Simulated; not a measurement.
# Ga2S3: a trial structure relaxed, part 3 of 3

Where does Ga2S3 go from the start given, structure reported for this formula (Cc, No. 9)?

DFT PBE, scalar-relativistic, plane waves, PAW. The steps go on from the part before.

## Step 6: Second relaxation

input.yaml

```yaml
crystal:
  lattice:
    - [5.7196156743, -3.2744511937, 0.0290352844]
    - [5.7196156743, 3.2744511937, 0.0290352844]
    - [-3.711208903, 0.0, 6.0832896721]
  atoms:
    - { symbol: Ga, position: [0.6390330452, 0.4435448964, 0.126809729] }
    - { symbol: Ga, position: [0.4435448964, 0.6390330452, 0.626809729] }
    - { symbol: Ga, position: [0.2655401241, 0.1358145121, 0.1165775507] }
    - { symbol: Ga, position: [0.1358145121, 0.2655401241, 0.6165775507] }
    - { symbol: S, position: [0.9082368189, 0.0918565155, 0.9791907545] }
    - { symbol: S, position: [0.0918565155, 0.9082368189, 0.4791907545] }
    - { symbol: S, position: [0.423659501, 0.2519789936, 0.4999655668] }
    - { symbol: S, position: [0.2519789936, 0.423659501, 0.9999655668] }
    - { symbol: S, position: [0.5805961953, 0.7583193979, 0.0102663989] }
    - { symbol: S, position: [0.7583193979, 0.5805961953, 0.5102663989] }
basis:
  ecutwfc: 420
kpoints:
  mp_grid: { grid: [6, 6, 6] }
hamiltonian:
  xc: pbe
scf:
  occupations: { method: gaussian, width: 0.02 }
output:
  forces: true
  stress: true
  eigenvalues: true
relax:
  adjacent_minimum: "off"
  f_tol: 0.01
  max_steps: 80
  cell: { stress_tol: 0.05 }
```

Command:

```console
dft run input.yaml --threads 1 --pin off --max-ram 2560MiB --backend cpu --events-out ev --progress --plain --runs-dir out
```

Standard output:

```text
Warning: RAYON_NUM_THREADS=1 ignored (pool sized by the plan → 1); use --threads N
Engine: dft, aarch64-unknown-linux-gnu
Pseudopotentials: kind: paw
Pseudopotential: Ga, paw, valence charge 13, recommended cutoff 420 eV (normal), Ga.paw
Pseudopotential: S, paw, valence charge 6, recommended cutoff 420 eV (normal), S.paw
Functional definition: PBE
  parameter kappa = 0.804
  parameter beta = 0.06672455060314922
  exchange = pbe_x(kappa = kappa, mu = beta*pi^2/3)
  correlation = pbe_c(beta = beta)
Crystal: 10 atoms, lattice volume = 228.569 Å³
Basis set: ecut = 420 eV, 4439 PW (Γ), exchange–correlation on 90×90×96 points (8 copies of the dense FFT grid, shifted against one another)
Bands: 54, of which v1, the nominal top of the filled ones, is band 44 counted from 1 (43 counted from 0)
Symmetry: 2 space group operations
Space group: Cc (ITA 9), of the structure as read, at distance tolerance 6.1e-5 Å
k-points: 68 of 216 (time reversal used)
Non-local potential: Ga, projectors of the file, l = 0: 2, l = 1: 2, l = 2: 3, l = 3: 1
Non-local potential: S, projectors of the file, l = 0: 2, l = 1: 2, l = 2: 2
PAW form: soft (Blöchl's): semilocal exchange-correlation on the pseudo side does not see the compensation charge
PAW one-centre angular grid: Ga, 590 points (default); XC on 64 Gauss nodes
PAW one-centre angular grid: S, 110 points (default); XC on 64 Gauss nodes
Initial density: superposition of atomic densities (neutral atoms: chi_scale 0, normalization atom), corrected by the library's trained network
Initial wavefunctions: pseudopotential atomic-orbital guess
Functional: x = pbe(κ = 0.804, μ = 0.2195149727645171), c = pbe(β = 0.06672455060314922)
SCF iter   1: F=—  HF=-20551.147402 eV  |F-HF|=—  |Δ(HF+E_count)|=         —  Δρ=8.51e-4  dr2=1.43e-3  ethr=1.77e-3  ⟨swp⟩=6.5  Hψ=14373  notcnv=0  defer=2
preconditioner: auto → Resta (q_TF=auto, 2.327 Å⁻¹)  ε∞=3.8  [insulator: Δε(μ)=1.662 eV  Ē_g=13.713 eV  σ=0.020 eV  W_gap=1.00  n_scr=58 (ndim 8)  ℏωp=23.0 eV  f_vac=0.038  D(μ)=0.00/eV (n_scr^D=0)  ε∞_Penn≈3.8]
SCF iter   2: F=—  HF=-20551.149175 eV  |F-HF|=—  |Δ(HF+E_count)|=   1.77e-3  Δρ=4.90e-4  dr2=4.86e-4  ethr=1.63e-6  ⟨swp⟩=2.1  Hψ=7426  notcnv=0  defer=177
SCF iter   3: F=—  HF=-20551.149606 eV  |F-HF|=—  |Δ(HF+E_count)|=   4.31e-4  Δρ=1.41e-4  dr2=5.27e-5  ethr=5.52e-7  ⟨swp⟩=2.0  Hψ=4912  notcnv=0  defer=177
SCF iter   4: F=—  HF=-20551.149531 eV  |F-HF|=—  |Δ(HF+E_count)|=   7.51e-5  Δρ=5.68e-5  dr2=7.81e-6  ethr=5.99e-8  ⟨swp⟩=2.9  Hψ=6024  notcnv=0  defer=177
SCF iter   5: F=—  HF=-20551.149534 eV  |F-HF|=—  |Δ(HF+E_count)|=   3.69e-6  Δρ=2.01e-5  dr2=7.76e-7  ethr=8.88e-9  ⟨swp⟩=2.0  Hψ=6056  notcnv=0  defer=177
SCF iter   6: F=—  HF=-20551.149534 eV  |F-HF|=—  |Δ(HF+E_count)|=   4.86e-8  Δρ=8.77e-6  dr2=1.54e-7  ethr=8.82e-10  ⟨swp⟩=2.0  Hψ=6272  notcnv=0  defer=177
SCF iter   7: F=-20551.149534 eV  HF=-20551.149534 eV  |F-HF|=2.06e-8  |Δ(HF+E_count)|=   4.05e-9  Δρ=2.69e-6  dr2=1.93e-8  ethr=1.14e-10  ⟨swp⟩=9.1  Hψ=16685  notcnv=0
SCF 1 converged in 7 iterations: F = -20551.149534 eV  dr2 = 1.93e-8
relax step   1: F+E_penalty+E_count = -20551.14953443 eV  Δ(F+E_penalty+E_count) = +0.000e0 eV  max|allowed force component| = 5.591e-3 eV/Å  Δτ_max = 0.0000 Å  P = -0.005 GPa  Ω = 228.569 Å³  (7 SCF iters, dr2 threshold 1.00e-7 eV, accepted)
Initial density: handed on by an earlier stage of this run
Initial wavefunctions: pseudopotential atomic-orbital guess (no wavefunctions were taken with the density)
iter 1 solved again at ethr=3.24e-7 eV; its pass at ethr=3.10e-3 eV (dr2=2.85e-4 eV) is discarded
SCF iter   1: F=—  HF=-20551.149608 eV  |F-HF|=—  |Δ(HF+E_count)|=         —  Δρ=3.10e-6  dr2=2.19e-8  ethr=3.24e-7  ⟨swp⟩=3.0  Hψ=23633  notcnv=0
eigensolver tolerance schedule: the retry pair's looser diagonalisation over-reported the residual by 13008.06 of it (diagonalisation noise at an unbounded share of the residual, at the tolerance the schedule requests for it); recorded, not acted on — ethr = c·dr2/N_el stays at c = 1.0e-1
preconditioner: auto → Resta (q_TF=auto, 2.327 Å⁻¹)  ε∞=3.8  [insulator: Δε(μ)=1.678 eV  Ē_g=13.716 eV  σ=0.020 eV  W_gap=1.00  n_scr=58 (ndim 8)  ℏωp=23.0 eV  f_vac=0.039  D(μ)=0.00/eV (n_scr^D=0)  ε∞_Penn≈3.8]
SCF iter   2: F=—  HF=-20551.149534 eV  |F-HF|=—  |Δ(HF+E_count)|=   7.40e-5  Δρ=1.66e-6  dr2=9.29e-9  ethr=2.49e-11  ⟨swp⟩=3.8  Hψ=9651  notcnv=0
SCF iter   3: F=—  HF=-20551.149534 eV  |F-HF|=—  |Δ(HF+E_count)|=   7.91e-9  Δρ=1.00e-6  dr2=3.50e-9  ethr=1.06e-11  ⟨swp⟩=2.0  Hψ=6087  notcnv=0
SCF iter   4: F=—  HF=-20551.149534 eV  |F-HF|=—  |Δ(HF+E_count)|=   6.24e-9  Δρ=3.40e-7  dr2=3.81e-10  ethr=3.98e-12  ⟨swp⟩=2.7  Hψ=6204  notcnv=0
SCF iter   5: F=-20551.149534 eV  HF=-20551.149534 eV  |F-HF|=2.91e-11  |Δ(HF+E_count)|=  1.16e-10  Δρ=1.82e-7  dr2=6.36e-11  ethr=1.00e-12  ⟨swp⟩=4.2  Hψ=13053  notcnv=0
SCF 2 converged in 5 iterations: F = -20551.149534 eV  dr2 = 6.36e-11
relax step   2: F+E_penalty+E_count = -20551.14953444 eV  Δ(F+E_penalty+E_count) = -8.011e-9 eV  max|allowed force component| = 5.593e-3 eV/Å  Δτ_max = 0.0000 Å  P = -0.005 GPa  Ω = 228.569 Å³  stress off target by 2.08e-2 GPa  SCF on the basis re-selected at this cell (its energy is not comparable with the rows above)  (5 SCF iters)
basis re-selected at this cell: Δ(F+E_penalty+E_count) = -8.011e-9 eV, ΔP = +0.000 GPa vs the last step (what re-selecting the basis moved, of the pressure what is left beyond the Pulay correction that the steps carried, after the strain that the cell walked since its last selection, with what the two solves' SCF thresholds leave and, on support functions, any second-order correction that the steps lacked; it is no measure of the basis error at this ecutwfc). This SCF's stress stands 2.08e-2 GPa from its target on what of the cell is left free (relax.cell.stress_tol is 5.00e-2 GPa) and its largest allowed force component is 5.59e-3 eV/Å (relax.f_tol is 1.00e-2 eV/Å): within both
SCF converged after 5 iterations
Free energy (F): -20551.149534 eV
Harris-Foulkes:  -20551.149534 eV  (|F-HF|=2.91e-11)
Internal energy: -20551.149534 eV  (E = F + TS)
E sigma→0 (E₀):  -20551.149534 eV
Fermi energy:    5.743687 eV
--- Per-component energies (eV) ---
  E_band       = -411.066333
  E_kinetic    = 1097.418243
  E_local      = -10364.901478  (includes V_loc(G=0)·N_el)
  E_nonlocal   = 1879.437973
  E_hartree    = 4710.048428
  E_xc         = -853.744227
  E_vxc        = -749.826611  (∫ρ·V_xc dr)
  E_paw        = -11568.162369  (= ΣΔE_a)
  E_vpaw       = -1693.291430  (= ΣTr[D̂ρ^β])
  E_aug_tail   = -0.000446  (compensation charges beyond the density's cutoff)
  E_ewald      = -5451.245660
  E_smearing   = -0.000000  (= −TS)
  E_closure    = 0.000000  (closes the sum)
  Σ components = -20551.149534   (vs F -20551.149534, Δ=0.00e0)
--- Forces (eV/Å), atoms counted from 1 ---
  atom   1  Ga    -0.00384468    -0.00291070    -0.00559347
  atom   2  Ga    -0.00384468     0.00291070    -0.00559347
  atom   3  Ga    -0.00121365     0.00547312    -0.00202329
  atom   4  Ga    -0.00121365    -0.00547312    -0.00202329
  atom   5  S      0.00358997     0.00019265     0.00444579
  atom   6  S      0.00358997    -0.00019265     0.00444579
  atom   7  S      0.00121804    -0.00010084     0.00134058
  atom   8  S      0.00121804     0.00010084     0.00134058
  atom   9  S      0.00024913    -0.00078987     0.00182934
  atom  10  S      0.00024913     0.00078987     0.00182934
  max |Σ_I F_I| component: 2.35e-6 eV/Å
--- Stress (GPa, compression-positive) ---
       -0.017614       0.000000      -0.007886
        0.000000       0.004755      -0.000000
       -0.007886      -0.000000      -0.001441
  P = ⅓ Tr σ = -0.0048 GPa (-0.048 kbar)
--- Band table (eV; the first three rows and the last of 68) ---
  k-point 0: bands = ["-9.9841", "-9.9598", "-9.9575", "-9.9316", "-9.8823", "-9.7492", "-9.7446", "-9.7379", "-9.7243", "-9.7233", "-9.7046", "-9.6908", "-9.6665", "-9.6571", "-9.6480", "-9.6479", "-9.6433", "-9.6399", "-9.6368", "-9.6310", "-8.8739", "-7.2758", "-7.1186", "-7.1146", "-6.5139", "-6.4219", "-2.0263", "-1.9212", "-1.6676", "0.7177", "0.8984", "0.9345", "1.4739", "1.6763", "1.6822", "2.3023", "2.5127", "2.9429", "3.3647", "3.6284", "3.8725", "4.1968", "4.3942", "4.9046", "6.5827", "7.2274", "7.8424", "8.2088", "9.3111", "9.7518", "10.0842", "10.3796", "10.4742", "10.6545"]
  k-point 1: bands = ["-9.9798", "-9.9612", "-9.9576", "-9.9328", "-9.8788", "-9.7626", "-9.7485", "-9.7373", "-9.7263", "-9.7247", "-9.7029", "-9.6914", "-9.6666", "-9.6585", "-9.6476", "-9.6476", "-9.6419", "-9.6402", "-9.6372", "-9.6303", "-8.7858", "-7.4309", "-7.1211", "-7.1182", "-6.4910", "-6.4241", "-1.9703", "-1.8814", "-1.4161", "0.5948", "0.9409", "1.1585", "1.1652", "1.6955", "1.9011", "1.9517", "2.3868", "2.9126", "3.3604", "3.6173", "3.8797", "4.0487", "4.3581", "4.7206", "7.0100", "7.2708", "8.0268", "8.3006", "8.8331", "10.0396", "10.2765", "10.3026", "10.5755", "10.9049"]
  k-point 2: bands = ["-9.9709", "-9.9641", "-9.9553", "-9.9374", "-9.8664", "-9.8027", "-9.7462", "-9.7373", "-9.7297", "-9.7267", "-9.6994", "-9.6931", "-9.6662", "-9.6616", "-9.6463", "-9.6462", "-9.6415", "-9.6413", "-9.6354", "-9.6299", "-8.5438", "-7.7882", "-7.1261", "-7.1250", "-6.4587", "-6.4299", "-1.8419", "-1.7892", "-0.7725", "0.5232", "0.7055", "0.8399", "1.4306", "1.6573", "1.6790", "2.0328", "2.4140", "2.4669", "3.2201", "3.6054", "3.7857", "3.8670", "4.2942", "4.5139", "7.4806", "7.6106", "8.4967", "8.5138", "8.7269", "9.5717", "10.0654", "10.5942", "10.5992", "10.8755"]
  k-point 67: bands = ["-9.9736", "-9.9736", "-9.9297", "-9.9297", "-9.8644", "-9.8644", "-9.7310", "-9.7310", "-9.7207", "-9.7207", "-9.7013", "-9.7013", "-9.6660", "-9.6660", "-9.6513", "-9.6513", "-9.6382", "-9.6382", "-9.6308", "-9.6308", "-8.0729", "-8.0729", "-7.2202", "-7.2202", "-6.5282", "-6.5282", "-1.7489", "-1.7489", "-0.3822", "-0.3822", "0.8986", "0.8986", "1.8466", "1.8466", "2.1797", "2.1797", "2.7494", "2.7494", "3.2310", "3.2310", "3.5541", "3.5541", "4.3933", "4.3933", "7.4161", "7.4161", "8.1067", "8.1067", "9.0143", "9.0143", "9.7102", "9.7102", "10.1372", "10.1372"]
--- Relaxed structure (1 steps of the walk, 1 accepted, 1 SCFs on fresh bases) ---
  F+E_penalty+E_count = -20551.14953444 eV   max|allowed force component| = 5.593e-3 eV/Å   (the final SCF, on the basis selected at the relaxed cell)
  cell:  # Å, volume = 228.5687 Å³
    - [5.7196156743, -3.2744511937, 0.0290352844]
    - [5.7196156743, 3.2744511937, 0.0290352844]
    - [-3.711208903, 0.0, 6.0832896721]
  atoms:
    - { symbol: Ga, position: [0.6390330452000001, 0.4435448964, 0.12680972900000007] }
    - { symbol: Ga, position: [0.44354489640000005, 0.6390330452000001, 0.6268097290000001] }
    - { symbol: Ga, position: [0.26554012410000005, 0.13581451210000006, 0.11657755070000003] }
    - { symbol: Ga, position: [0.13581451210000006, 0.26554012410000005, 0.6165775507000001] }
    - { symbol: S, position: [0.9082368189000001, 0.09185651550000001, 0.9791907545000001] }
    - { symbol: S, position: [0.09185651550000001, 0.9082368189000002, 0.47919075450000004] }
    - { symbol: S, position: [0.4236595010000001, 0.25197899360000003, 0.4999655668000001] }
    - { symbol: S, position: [0.25197899360000003, 0.42365950100000005, 0.9999655668000003] }
    - { symbol: S, position: [0.5805961952999998, 0.7583193979, 0.010266398900000005] }
    - { symbol: S, position: [0.7583193979000001, 0.5805961953, 0.5102663989000001] }
```

It took 2.5 min on 1 thread of Arm Neoverse V2, shared host; peak memory 0.82 GiB.

Relaxation path:

```csv
step,E - E(step 1) (eV/cell),largest force component (eV/Å),pressure (GPa),volume (Å³)
1,0.0000,0.0056,0.00,228.57
2,0.0000,0.0056,0.00,228.57
```

Step 1 is the start. Step 2 repeats the geometry before it on a plane-wave basis chosen anew for that cell, so its energy need not be comparable with the rows above.

Lengths and angles in the start's conventional setting:

|  | before | after | change |
| --- | --- | --- | --- |
| a (Å) | 11.439 | 11.439 | 0.0 % |
| b (Å) | 6.549 | 6.549 | 0.0 % |
| c (Å) | 7.126 | 7.126 | 0.0 % |
| volume (Å³/atom) | 22.86 | 22.86 | 0.0 % |
| shortest distance (Å) | 2.225 | 2.225 | 0.0 % |
| space group (0.01 Å) | Cc | Cc | same |

Forces and stress were held to the start's 2 operations: a distortion of lower symmetry was not tested.

## Step 7: Results

The summary covers parts 1 to 3. Changes of volume or cell count from the first structure of part 1.

Formation energies count from the elements, computed with the same settings in runs not shown here.

```
                          quantity                                                                        value
               cell (conventional)  a = 11.439 Å, b = 6.549 Å, c = 7.126 Å, α = 90.00°, β = 121.10°, γ = 90.00°
                       space group                                                                   Cc (No. 9)
                            volume                                                                22.86 Å³/atom
                   gap on the mesh                                                                      1.68 eV
formation energy from the elements                                                               -0.671 eV/atom
```

In words: The space group stayed Cc, and from the first guess the volume went from 21.34 to 22.86 Å³/atom. With -0.67 eV/atom it lies under the elements, which doesn't yet make it stable against other compounds of them.

The gaps are Kohn-Sham values of a semilocal functional, not quasiparticle or optical gaps. Such gaps usually fall short of the measured ones.
